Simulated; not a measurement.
# Co2Ge: a trial structure relaxed

Where does Co2Ge go from the start given, structure listed in a database for this formula (Pnma, No. 62)?

Program: an electronic-structure code. Level of theory: DFT PBE, scalar-relativistic, plane waves, PAW. These are calculated values, not measurements.

**1. The starting structure**

The structure is orthorhombic, space group Pnma (No. 62). Conventional cell: a = 4.988 Å, b = 3.816 Å, c = 7.144 Å, α = 90.00°, β = 90.00°, γ = 90.00°. Co (site symmetry m) is surrounded by 5 Ge at 2.33 to 2.66 Å and 8 Co at 2.52 to 2.73 Å. Around Co (site symmetry m) lie 5 Ge at 2.41 to 2.61 Å and 8 Co at 2.52 to 2.73 Å. Around Ge (site symmetry m) lie 10 Co at 2.33 to 2.66 Å.

Coordinates:

```cif
data_structure
_symmetry_space_group_name_H-M 'P 1'
_symmetry_Int_Tables_number 1
_cell_length_a 4.9885
_cell_length_b 3.8163
_cell_length_c 7.1442
_cell_angle_alpha 90.000
_cell_angle_beta 90.000
_cell_angle_gamma 90.000
_cell_volume 136.01
loop_
_atom_site_label
_atom_site_type_symbol
_atom_site_fract_x
_atom_site_fract_y
_atom_site_fract_z
_atom_site_occupancy
Co1 Co 0.32576 0.25000 0.93750 1
Co2 Co 0.82576 0.25000 0.56250 1
Co3 Co 0.67424 0.75000 0.06250 1
Co4 Co 0.17424 0.75000 0.43750 1
Co5 Co 0.96247 0.25000 0.22356 1
Co6 Co 0.46247 0.25000 0.27644 1
Co7 Co 0.03753 0.75000 0.77644 1
Co8 Co 0.53753 0.75000 0.72356 1
Ge1 Ge 0.29635 0.25000 0.60505 1
Ge2 Ge 0.79635 0.25000 0.89495 1
Ge3 Ge 0.70365 0.75000 0.39495 1
Ge4 Ge 0.20365 0.75000 0.10505 1
```

**2. Probe: one point at the start**

File input.yaml:

```yaml
crystal:
  lattice:
    - [4.98848386, 0.0, 0.0]
    - [0.0, 3.816331, 0.0]
    - [0.0, 0.0, 7.14423424]
  atoms:
    - { symbol: Co, position: [0.32575797, 0.25, 0.93750488], spin: 3.0 }
    - { symbol: Co, position: [0.82575797, 0.25, 0.56249512], spin: 3.0 }
    - { symbol: Co, position: [0.67424203, 0.75, 0.06249512], spin: 3.0 }
    - { symbol: Co, position: [0.17424203, 0.75, 0.43750488], spin: 3.0 }
    - { symbol: Co, position: [0.96246901, 0.25, 0.22356088], spin: 3.0 }
    - { symbol: Co, position: [0.46246901, 0.25, 0.27643912], spin: 3.0 }
    - { symbol: Co, position: [0.03753099, 0.75, 0.77643912], spin: 3.0 }
    - { symbol: Co, position: [0.53753099, 0.75, 0.72356088], spin: 3.0 }
    - { symbol: Ge, position: [0.29634793, 0.25, 0.60504554] }
    - { symbol: Ge, position: [0.79634793, 0.25, 0.89495446] }
    - { symbol: Ge, position: [0.70365207, 0.75, 0.39495446] }
    - { symbol: Ge, position: [0.20365207, 0.75, 0.10504554] }
basis:
  ecutwfc: 420
kpoints:
  mp_grid: { grid: [4, 6, 4] }
hamiltonian:
  xc: pbe
scf:
  occupations: { method: gaussian, width: 0.1 }
  lower_state_search: "off"
output:
  forces: true
  stress: true
  eigenvalues: true
  populations: true
magnetization:
  spin_polarized: true
```

Run with:

```console
$ dft run input.yaml --threads 4 --pin off --max-ram 10240MiB --backend cpu --events-out ev --progress --plain --runs-dir out
```

The program printed, cut to the lines that bear on the results:

```text
[...]
SCF converged after 19 iterations
Magnetization: 4.4658 μB (98.2329 up, 93.7671 down)
Absolute magnetization: 5.3067 μB (∫|ρ↑−ρ↓|, with the PAW one-centre terms)
Spin contamination: 0.0960 ħ² per cell (⟨S²⟩ above its minimum at these occupations)
[...]
Free energy (F): -58190.661504 eV
[...]
E sigma→0 (E₀):  -58190.631668 eV
Entropy (-TS):   -0.059672 eV (-4.973 meV/atom)
Fermi energy:    18.490866 eV
[...]
--- Forces (eV/Å), atoms counted from 1 ---
  atom   1  Co    -0.08097346    -0.00000000    -0.10177274
  atom   2  Co    -0.08097346    -0.00000000     0.10177274
  atom   3  Co     0.08097346    -0.00000000     0.10177274
[...]
--- Stress (GPa, compression-positive) ---
        5.072372       0.000000       0.000000
        0.000000       4.243672       0.000000
        0.000000       0.000000       5.378790
  P = ⅓ Tr σ = 4.8983 GPa (48.983 kbar)
--- Band table (eV; the first three rows and the last of 72) ---
[...]
--- Löwdin populations: 12 sites ---
  site symbol       q [e]    m [muB]
     0     Co     16.6175     0.4695
     1     Co     16.6175     0.4695
     2     Co     16.6175     0.4695
     3     Co     16.6175     0.4695
     4     Co     16.5842     0.7423
     5     Co     16.5842     0.7423
     6     Co     16.5842     0.7423
     7     Co     16.5842     0.7423
     8     Ge     14.4442    -0.0632
     9     Ge     14.4442    -0.0632
    10     Ge     14.4442    -0.0632
    11     Ge     14.4442    -0.0632
  spilling = 0.007377 (of n_electrons = 192.000000)
```

It took 50 s on 4 threads of Intel Xeon Platinum 8488C (Sapphire Rapids), shared host; peak memory 1.3 GiB.

Per atom:

```
atom  moment in the atom's sphere (μB)  Löwdin electrons
 Co1                              0.47             16.62
 Co2                              0.47             16.62
 Co3                              0.47             16.62
 Co4                              0.47             16.62
 Co5                              0.74             16.58
 Co6                              0.74             16.58
 Co7                              0.74             16.58
 Co8                              0.74             16.58
 Ge9                             -0.03             14.44
Ge10                             -0.03             14.44
Ge11                             -0.03             14.44
Ge12                             -0.03             14.44
```

The Löwdin counts miss 1.42 of the 192 electrons, which the atomic orbitals do not span, so they are no charges.

Read-out: pressure 4.9 GPa, largest force 0.16 eV/Å, gap on this mesh none (metal). Stress or forces are large, so a loose relaxation on a coarse mesh comes first.

(Part 1 of 3 ends here.)
